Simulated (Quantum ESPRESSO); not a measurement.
MoPd:

```
Pd Mo
1.0
     2.79390    0.00000    0.00000
    -1.39695    2.41958    0.00000
     0.00000    0.00000    4.56637
Pd Mo
1 1
Direct
  0.33333 0.66667 0.00000
  0.66667 0.33333 0.50000
```

The cell comes from a database or a generator and needn't be the stable form of this composition.

| Property | Result |
| --- | --- |
| Program | Quantum ESPRESSO 7.5 |
| Task | phonons |
| Functional | LDA |
| Potentials or basis | GBRV 1.5 LDA |
| Cutoff | 612 eV |
| Density cutoff | 4898 eV |
| k mesh | 11 × 11 × 6 |
| Occupations | methfessel-paxton, width 0.272 eV |
| Spin | no spin polarisation |
| Form of the LDA correlation | PZ81 |
| Mixing beta | 0.5 |
| Most SCF iterations | 120 |
| SCF threshold | 4e-10 Ry |

The cell and the atoms were relaxed first, to 14.43 Å³/atom (a = 2.732 Å, b = 2.732 Å, c = 4.464 Å, α = 90.00°, β = 90.00°, γ = 120.00°), and the response was taken there.

```cif
data_structure
_symmetry_space_group_name_H-M 'P 1'
_symmetry_Int_Tables_number 1
_cell_length_a 2.7323
_cell_length_b 2.7323
_cell_length_c 4.4643
_cell_angle_alpha 90.000
_cell_angle_beta 90.000
_cell_angle_gamma 120.000
_cell_volume 28.86
loop_
_atom_site_label
_atom_site_type_symbol
_atom_site_fract_x
_atom_site_fract_y
_atom_site_fract_z
_atom_site_occupancy
Pd1 Pd 0.33333 0.66667 0.00000 1
Mo1 Mo 0.66667 0.33333 0.50000 1
```

Question: Where do the zone-centre optical modes lie?

Answer: E' at 154 cm⁻¹ (IR and Raman); A''2 at 235 cm⁻¹ (IR).

Optical modes at Γ, degenerate ones joined:
```
cm⁻¹  components  symmetry     active in
 154           2        E'  IR and Raman
 235           1      A''2            IR
```

Caveat: the mesh is thin for the phonons of a metal.

A run of the LDA phonon calculation behind this took 9.3 min (wall time) on one thread of Arm Neoverse V2. The host was shared, so the time is rough.
